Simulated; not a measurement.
# SiO2: lattice vibrations and screening, part 2 of 3

The task, for SiO2: tighten the relaxation for response calculations, get the zone-centre modes and read the electric field gradients at the nuclei.

DFT LDA, scalar-relativistic, plane waves, PAW. Earlier steps stand in the parts before.

## 3. Phonons at the zone centre

The input, input.yaml:

```yaml
crystal:
  lattice:
    - [0.0, 4.6986710264, 7.3419730999]
    - [2.3471506475, 0.0, 7.3419730999]
    - [2.3471506475, 4.6986710264, 0.0]
  atoms:
    - { symbol: Si, position: [0.5630813198, 0.5630813198, 0.9369186802] }
    - { symbol: Si, position: [0.3130813198, 0.3130813198, 0.6869186802] }
    - { symbol: Si, position: [0.6869186802, 0.6869186802, 0.3130813198] }
    - { symbol: Si, position: [0.9369186802, 0.9369186802, 0.5630813198] }
    - { symbol: O, position: [0.625, 0.125, 0.625] }
    - { symbol: O, position: [0.625, 0.625, 0.125] }
    - { symbol: O, position: [0.625, 0.625, 0.625] }
    - { symbol: O, position: [0.125, 0.625, 0.625] }
    - { symbol: O, position: [0.1856413953, 0.8143586047, 0.1856413953] }
    - { symbol: O, position: [0.8143586047, 0.1856413953, 0.8143586047] }
    - { symbol: O, position: [0.4356413953, 0.0643586047, 0.4356413953] }
    - { symbol: O, position: [0.0643586047, 0.4356413953, 0.0643586047] }
basis:
  ecutwfc: 420
kpoints:
  mp_grid: { grid: [6, 6, 6] }
hamiltonian:
  xc: lda
scf:
  occupations: { method: fixed }
output:
  eigenvalues: true
phonons:
  method: dfpt
  dielectric: true
  rigid_motions: translations
```

Started as:

```bash
dft run input.yaml --threads 4 --pin off --max-ram 12288MiB --backend cpu --events-out ev --progress --plain --runs-dir out
```

The program printed:

```text
Warning: RAYON_NUM_THREADS=4 ignored (pool sized by the plan → 4); use --threads N
Engine: dft, x86_64-unknown-linux-gnu
Pseudopotentials: kind: paw
Pseudopotential: Si, paw, valence charge 4, recommended cutoff 420 eV (normal), Si.paw
Pseudopotential: O, paw, valence charge 6, recommended cutoff 420 eV (normal), O.paw
Functional definition: SPW92
  exchange = slater_x
  correlation = pw_c
Crystal: 12 atoms, lattice volume = 161.942 Å³
Basis set: ecut = 420 eV, 3161 PW (Γ), exchange–correlation on 120×120×120 points (8 copies of the dense FFT grid, shifted against one another)
Bands: 44, of which v1, the nominal top of the filled ones, is band 32 counted from 1 (31 counted from 0)
Symmetry: 8 space group operations
k-points: 112 of 216 (irreducible under 1 space group operation, time reversal used)
Non-local potential: Si, projectors of the file, l = 0: 2, l = 1: 2, l = 2: 2
Non-local potential: O, projectors of the file, l = 0: 2, l = 1: 2, l = 2: 1
PAW form: soft (Blöchl's): semilocal exchange-correlation on the pseudo side does not see the compensation charge
PAW frozen core: Si, regenerated for the run's functional, and the local potential with it (the file was generated under x = pbe(κ = 0.804, μ = 0.2195149727645171), c = pbe(β = 0.06672455060314922))
PAW frozen core: O, regenerated for the run's functional, and the local potential with it (the file was generated under x = pbe(κ = 0.804, μ = 0.2195149727645171), c = pbe(β = 0.06672455060314922))
PAW one-centre angular grid: Si, 110 points (default); XC on 64 Gauss nodes
PAW one-centre angular grid: O, 110 points (default); XC on 64 Gauss nodes
Initial density: superposition of atomic densities (neutral atoms: chi_scale 0, normalization atom), corrected by the library's trained network
Initial wavefunctions: pseudopotential atomic-orbital guess
Functional: x = slater, c = lda
SCF iter   1: F=—  HF=-6890.753802 eV  |F-HF|=—  |Δ(HF+E_count)|=         —  Δρ=1.37e-2  dr2=2.73e-1  ethr=1.77e-3  ⟨swp⟩=4.9  Hψ=21232  notcnv=0  defer=986
preconditioner: auto → Resta (q_TF=auto, 2.337 Å⁻¹)  ε∞=3.0  [insulator: Δε(μ)=5.431 eV  Ē_g=16.500 eV  n_scr=30 (ndim 8)  ℏωp=23.3 eV  f_vac=0.186  ε∞_Penn≈3.0]
SCF iter   2: F=—  HF=-6890.676192 eV  |F-HF|=—  |Δ(HF+E_count)|=   7.76e-2  Δρ=3.63e-3  dr2=7.52e-3  ethr=4.27e-4  ⟨swp⟩=2.0  Hψ=8657  notcnv=0  defer=1117
SCF iter   3: F=—  HF=-6890.674226 eV  |F-HF|=—  |Δ(HF+E_count)|=   1.97e-3  Δρ=1.65e-3  dr2=2.70e-3  ethr=1.17e-5  ⟨swp⟩=2.7  Hψ=7337  notcnv=0  defer=1120
SCF iter   4: F=—  HF=-6890.673463 eV  |F-HF|=—  |Δ(HF+E_count)|=   7.63e-4  Δρ=1.42e-4  dr2=5.21e-5  ethr=4.22e-6  ⟨swp⟩=3.0  Hψ=7271  notcnv=0  defer=1117
SCF iter   5: F=—  HF=-6890.673493 eV  |F-HF|=—  |Δ(HF+E_count)|=   2.99e-5  Δρ=5.13e-5  dr2=3.56e-6  ethr=8.14e-8  ⟨swp⟩=2.5  Hψ=7814  notcnv=0  defer=1009
SCF iter   6: F=—  HF=-6890.673505 eV  |F-HF|=—  |Δ(HF+E_count)|=   1.26e-5  Δρ=3.30e-5  dr2=1.27e-6  ethr=5.56e-9  ⟨swp⟩=2.0  Hψ=7813  notcnv=0  defer=702
SCF iter   7: F=—  HF=-6890.673505 eV  |F-HF|=—  |Δ(HF+E_count)|=   2.58e-7  Δρ=5.20e-6  dr2=2.33e-8  ethr=1.98e-9  ⟨swp⟩=2.0  Hψ=6973  notcnv=0  defer=701
SCF iter   8: F=—  HF=-6890.673505 eV  |F-HF|=—  |Δ(HF+E_count)|=   2.60e-8  Δρ=6.46e-7  dr2=8.20e-10  ethr=3.64e-11  ⟨swp⟩=2.9  Hψ=9118  notcnv=0  defer=701
SCF iter   9: F=-6890.673505 eV  HF=-6890.673505 eV  |F-HF|=1.55e-11  |Δ(HF+E_count)|=  4.36e-10  Δρ=1.13e-7  dr2=3.68e-11  ethr=1.00e-12  ⟨swp⟩=17.3  Hψ=35530  notcnv=0
SCF 1 converged in 9 iterations: F = -6890.673505 eV  dr2 = 3.68e-11
NSCF: frozen V_eff on 2 k-points
DFPT response loops at Γ: preconditioner auto → none (the input reference at scf.mixing.eps_inf says where Resta's filter doesn't serve); β = 0.50; Broyden in place of MSR1
SCF converged after 9 iterations
Free energy (F): -6890.673505 eV
Harris-Foulkes:  -6890.673505 eV  (|F-HF|=1.55e-11)
Internal energy: -6890.673505 eV  (E = F + TS)
E sigma→0 (E₀):  -6890.673505 eV
Fermi energy:    1.558305 eV
--- Per-component energies (eV) ---
  E_band       = -338.755363
  E_kinetic    = 1603.817075
  E_local      = -4249.249465  (includes V_loc(G=0)·N_el)
  E_nonlocal   = 502.567643
  E_hartree    = 1531.304625
  E_xc         = -803.054206
  E_vxc        = -939.758059  (∫ρ·V_xc dr)
  E_paw        = -3132.866620  (= ΣΔE_a)
  E_vpaw       = -318.763083  (= ΣTr[D̂ρ^β])
  E_aug_tail   = 0.021342  (compensation charges beyond the density's cutoff)
  E_ewald      = -2344.326594
  E_core_change = 1.112695  (= ΣΔE_core)
  E_smearing   = -0.000000  (= −TS)
  E_closure    = 0.000000  (closes the sum)
  Σ components = -6890.673505   (vs F -6890.673505, Δ=0.00e0)
--- Band table (eV; the first three rows and the last of 112) ---
  k-point 0: bands = ["-17.6639", "-16.6930", "-16.6926", "-15.5460", "-15.5004", "-15.4064", "-15.3864", "-15.3776", "-8.1078", "-6.2533", "-5.3249", "-4.4036", "-4.2640", "-3.8538", "-3.6035", "-3.4007", "-1.6455", "-1.1441", "-1.1328", "-1.0960", "-0.8807", "-0.6510", "-0.5802", "-0.2357", "-0.1922", "-0.0785", "0.3718", "0.7636", "0.9436", "1.1233", "1.5382", "1.5583", "7.1576", "9.6990", "9.7072", "10.1106", "10.1616", "11.2146", "11.5839", "11.8544", "12.6199", "13.1404", "13.2181", "13.8211"]
  k-point 1: bands = ["-17.5687", "-16.8089", "-16.5465", "-15.6390", "-15.5198", "-15.4439", "-15.4140", "-15.4053", "-7.8567", "-6.3777", "-5.4192", "-4.3366", "-4.0811", "-3.8567", "-3.6963", "-3.4371", "-1.6787", "-1.4799", "-1.0892", "-1.0474", "-0.7230", "-0.5493", "-0.4479", "-0.3262", "-0.2308", "-0.1498", "0.4973", "0.7542", "0.8680", "1.1317", "1.4131", "1.4796", "7.6126", "9.9398", "10.0363", "10.1453", "10.4769", "11.1491", "11.5482", "12.0152", "12.1297", "12.6889", "12.8619", "13.3361"]
  k-point 2: bands = ["-17.3214", "-16.8451", "-16.4825", "-15.9595", "-15.5342", "-15.4733", "-15.4559", "-15.4230", "-7.3556", "-6.4617", "-5.6042", "-4.3967", "-4.1355", "-3.7329", "-3.6085", "-3.4430", "-1.7347", "-1.6762", "-1.1692", "-0.9799", "-0.8915", "-0.6603", "-0.3917", "-0.2765", "-0.1705", "0.2433", "0.4738", "0.6462", "0.8320", "1.1533", "1.2731", "1.3093", "8.6775", "10.3602", "10.4977", "10.6995", "10.8178", "11.0879", "11.4496", "11.6131", "11.8984", "12.1996", "12.8204", "13.1810"]
  k-point 111: bands = ["-17.1470", "-16.6999", "-16.6895", "-16.0992", "-15.5461", "-15.4837", "-15.4694", "-15.4299", "-7.1979", "-6.0594", "-5.9924", "-4.4360", "-4.3151", "-3.7262", "-3.4287", "-3.4111", "-1.7654", "-1.6358", "-1.5069", "-0.9116", "-0.8372", "-0.6891", "-0.3899", "-0.2387", "-0.0529", "0.2386", "0.4531", "0.6266", "0.9429", "0.9920", "1.2446", "1.3051", "9.6021", "10.1622", "10.4510", "10.8908", "11.1212", "11.3019", "11.4140", "11.5968", "11.6359", "12.6422", "12.6440", "13.0692"]
--- Phonons (Γ-DFPT): 9 representative perturbations + reference, on 112 of 216 k-points (Σ response iterations 36) ---
  k mesh reduced under 1 symmetry operation, with k and −k counted as one. Each operation leaves every solved perturbation unchanged. A smaller set is not considered because the run solves the response to a homogeneous field
  ASR residual: 8.256e-5 → 0.000e0 eV/Å²; symmetrization residual: 3.392e-6 eV/Å²
  ASR residual per site (eV/Å²): 1.46e-5 1.46e-5 1.46e-5 1.46e-5 1.09e-5 1.09e-5 1.09e-5 1.09e-5 8.26e-5 8.26e-5 8.26e-5 8.26e-5
  Γ frequencies (cm⁻¹): -48.29 -29.95 0.00 0.00 0.00 61.06 119.93 160.27 237.79 297.39 301.34 314.93 328.42 343.80 345.52 357.53 410.68 418.25 428.87 441.99 451.50 574.38 635.68 748.31 766.93 781.72 791.08 819.62 1053.82 1054.56 1059.15 1143.73 1143.96 1159.40 1176.13 1264.42
  ε∞ (high-frequency dielectric tensor):
        2.402528    -0.000000    -0.000000
        0.000000     2.346821     0.000000
       -0.000000     0.000000     2.400988
  softest optical mode at Γ: -48.29 cm⁻¹; the repairs (sum rule, projections) moved no ω² at Γ by more than (1.89 cm⁻¹)²
  Born effective charges Z* (e; rows j = field, columns β = displacement):
    site 0:
         3.46027    0.07749    0.00000
         0.51192    3.27044   -0.00000
         0.00000    0.00000    3.46143
    site 1:
         3.46027   -0.07749    0.00000
        -0.51192    3.27044    0.00000
        -0.00000    0.00000    3.46143
    site 2:
         3.46027    0.07749   -0.00000
         0.51192    3.27044   -0.00000
         0.00000    0.00000    3.46143
    site 3:
         3.46027   -0.07749   -0.00000
        -0.51192    3.27044    0.00000
        -0.00000    0.00000    3.46143
    site 4:
        -1.31731    0.54486    0.36334
         0.63145   -2.15624   -0.93474
         0.38746   -0.93161   -1.76286
    site 5:
        -1.31731   -0.54486   -0.36334
        -0.63145   -2.15624   -0.93474
        -0.38746   -0.93161   -1.76286
    site 6:
        -1.31731   -0.54486    0.36334
        -0.63145   -2.15624    0.93474
         0.38746    0.93161   -1.76286
    site 7:
        -1.31731    0.54486   -0.36334
         0.63145   -2.15624    0.93474
        -0.38746    0.93161   -1.76286
    site 8:
        -2.14296    0.00000    0.80069
         0.00000   -1.11420   -0.00000
         0.76973    0.00000   -1.69857
    site 9:
        -2.14296    0.00000   -0.80069
         0.00000   -1.11420   -0.00000
        -0.76973    0.00000   -1.69857
    site 10:
        -2.14296    0.00000   -0.80069
         0.00000   -1.11420    0.00000
        -0.76973    0.00000   -1.69857
    site 11:
        -2.14296    0.00000    0.80069
         0.00000   -1.11420    0.00000
         0.76973    0.00000   -1.69857
  Z* charge neutrality: 7.287e-5 e pre-enforcement
  k-mesh period / interband length: 28.2 Å / 0.98 Å = 28.83 at k = (0.0000, 0.0000, 0.0000), direct gap 5.599 eV — 14 or more, which is no proof of convergence
  optical modes at Γ without the LO–TO term, one row a degenerate level:
      ω (cm⁻¹)  modes    IR ((D/Å)²/amu)
        -48.29      1             0.0054
        -29.95      1             0.0247
         61.06      1             0.0057
        119.93      1             0.0000
        160.27      1             0.0000
        237.79      1             0.7101
        297.39      1             0.0000
        301.34      1             2.3137
        314.93      1             0.0000
        328.42      1             3.0945
        343.80      1             0.0000
        345.52      1             0.0000
        357.53      1             3.1339
        410.68      1            15.2941
        418.25      1            15.4191
        428.87      1             0.0000
        441.99      1             0.0000
        451.50      1             8.6387
        574.38      1             0.0000
        635.68      1             0.0000
        748.31      1             0.0000
        766.93      1             0.0000
        781.72      1             0.0000
        791.08      1            11.5352
        819.62      1             0.0000
       1053.82      1            55.2391
       1054.56      1             0.0000
       1059.15      1            44.1871
       1143.73      1             8.3936
       1143.96      1            54.8119
       1159.40      1             0.0000
       1176.13      1            19.7757
       1264.42      1             0.0000
  optical modes at Γ + LO–TO along q̂ = [1.0000, 0.0000, 0.0000]:
      ω (cm⁻¹)  modes    IR ((D/Å)²/amu)
        -48.13      1             0.0014
        -29.95      1             0.0247
         61.19      1             0.0015
        119.93      1             0.0000
        160.27      1             0.0000
        237.79      1             0.7101
        297.39      1             0.0000
        301.34      1             2.3137
        314.93      1             0.0000
        337.30      1             0.3552
        343.80      1             0.0000
        345.52      1             0.0000
        357.53      1             3.1339
        418.25      1            15.4191
        428.87      1             0.0000
        441.99      1             0.0000
        451.50      1             8.6387
        485.20      1             8.9926
        574.38      1             0.0000
        635.68      1             0.0000
        748.31      1             0.0000
        766.93      1             0.0000
        781.72      1             0.0000
        791.08      1            11.5352
        819.62      1             0.0000
       1054.56      1             0.0000
       1059.15      1            44.1871
       1124.54      1             4.9147
       1143.96      1            54.8119
       1159.40      1             0.0000
       1176.13      1            19.7757
       1237.36      1            67.7670
       1264.42      1             0.0000
  optical modes at Γ + LO–TO along q̂ = [0.0000, 1.0000, 0.0000]:
      ω (cm⁻¹)  modes    IR ((D/Å)²/amu)
        -48.29      1             0.0054
        -28.57      1             0.0084
         61.06      1             0.0057
        119.93      1             0.0000
        160.27      1             0.0000
        237.79      1             0.7101
        297.39      1             0.0000
        312.87      1             0.6763
        314.93      1             0.0000
        328.42      1             3.0945
        343.80      1             0.0000
        345.52      1             0.0000
        357.53      1             3.1339
        410.68      1            15.2941
        418.25      1            15.4191
        428.87      1             0.0000
        441.99      1             0.0000
        489.20      1             4.4718
        574.38      1             0.0000
        635.68      1             0.0000
        748.31      1             0.0000
        766.93      1             0.0000
        781.72      1             0.0000
        819.62      1             0.0000
        820.64      1             6.0339
       1053.82      1            55.2391
       1054.56      1             0.0000
       1059.15      1            44.1871
       1143.73      1             8.3936
       1159.40      1             0.0000
       1176.13      1            19.7757
       1264.42      1             0.0000
       1285.42      1            66.1339
  optical modes at Γ + LO–TO along q̂ = [0.0000, 0.0000, 1.0000]:
      ω (cm⁻¹)  modes    IR ((D/Å)²/amu)
        -48.29      1             0.0054
        -29.95      1             0.0247
         61.06      1             0.0057
        119.93      1             0.0000
        160.27      1             0.0000
        241.35      1             0.1354
        297.39      1             0.0000
        301.34      1             2.3137
        314.93      1             0.0000
        328.42      1             3.0945
        343.80      1             0.0000
        345.52      1             0.0000
        364.74      1             0.2671
        410.68      1            15.2941
        428.87      1             0.0000
        441.99      1             0.0000
        451.50      1             8.6387
        495.12      1             9.6383
        574.38      1             0.0000
        635.68      1             0.0000
        748.31      1             0.0000
        766.93      1             0.0000
        781.72      1             0.0000
        791.08      1            11.5352
        819.62      1             0.0000
       1053.82      1            55.2391
       1054.56      1             0.0000
       1121.83      1             9.1038
       1143.73      1             8.3936
       1143.96      1            54.8119
       1159.40      1             0.0000
       1264.42      1             0.0000
       1275.13      1            64.0813
```

Run time: 4.3 min. Hardware: 4 threads of Intel Xeon 6975P-C (Granite Rapids), shared host; peak memory 3.3 GiB.

Optical levels at the zone centre, without the three acoustic modes and without the macroscopic field of LO modes (i: imaginary):

| cm⁻¹ | THz | modes | IR intensity ((D/Å)²/amu) |
| --- | --- | --- | --- |
| 48i | 1.45i | 1 | 0.01 |
| 30i | 0.90i | 1 | 0.02 |
| 61 | 1.83 | 1 | 0.01 |
| 120 | 3.60 | 1 | 0.00 |
| 160 | 4.80 | 1 | 0.00 |
| 238 | 7.13 | 1 | 0.71 |
| 297 | 8.92 | 1 | 0.00 |
| 301 | 9.03 | 1 | 2.31 |
| 315 | 9.44 | 1 | 0.00 |
| 328 | 9.85 | 1 | 3.09 |
| 344 | 10.31 | 1 | 0.00 |
| 346 | 10.36 | 1 | 0.00 |
| 358 | 10.72 | 1 | 3.13 |
| 411 | 12.31 | 1 | 15.29 |
| 418 | 12.54 | 1 | 15.42 |
| 429 | 12.86 | 1 | 0.00 |
| 442 | 13.25 | 1 | 0.00 |
| 452 | 13.54 | 1 | 8.64 |
| 574 | 17.22 | 1 | 0.00 |
| 636 | 19.06 | 1 | 0.00 |
| 748 | 22.43 | 1 | 0.00 |
| 767 | 22.99 | 1 | 0.00 |
| 782 | 23.44 | 1 | 0.00 |
| 791 | 23.72 | 1 | 11.54 |
| 820 | 24.57 | 1 | 0.00 |
| 1054 | 31.59 | 1 | 55.24 |
| 1055 | 31.61 | 1 | 0.00 |
| 1059 | 31.75 | 1 | 44.19 |
| 1144 | 34.29 | 1 | 8.39 |
| 1144 | 34.30 | 1 | 54.81 |
| 1159 | 34.76 | 1 | 0.00 |
| 1176 | 35.26 | 1 | 19.78 |
| 1264 | 37.91 | 1 | 0.00 |

Diagonal Born charges in e, distinct sites:

| atom | Z*xx | Z*yy | Z*zz | mean |
| --- | --- | --- | --- | --- |
| Si1 | 3.46 | 3.27 | 3.46 | 3.40 |
| O5 | -1.32 | -2.16 | -1.76 | -1.75 |
| O9 | -2.14 | -1.11 | -1.70 | -1.65 |

(Part 2 of 3 ends here.)
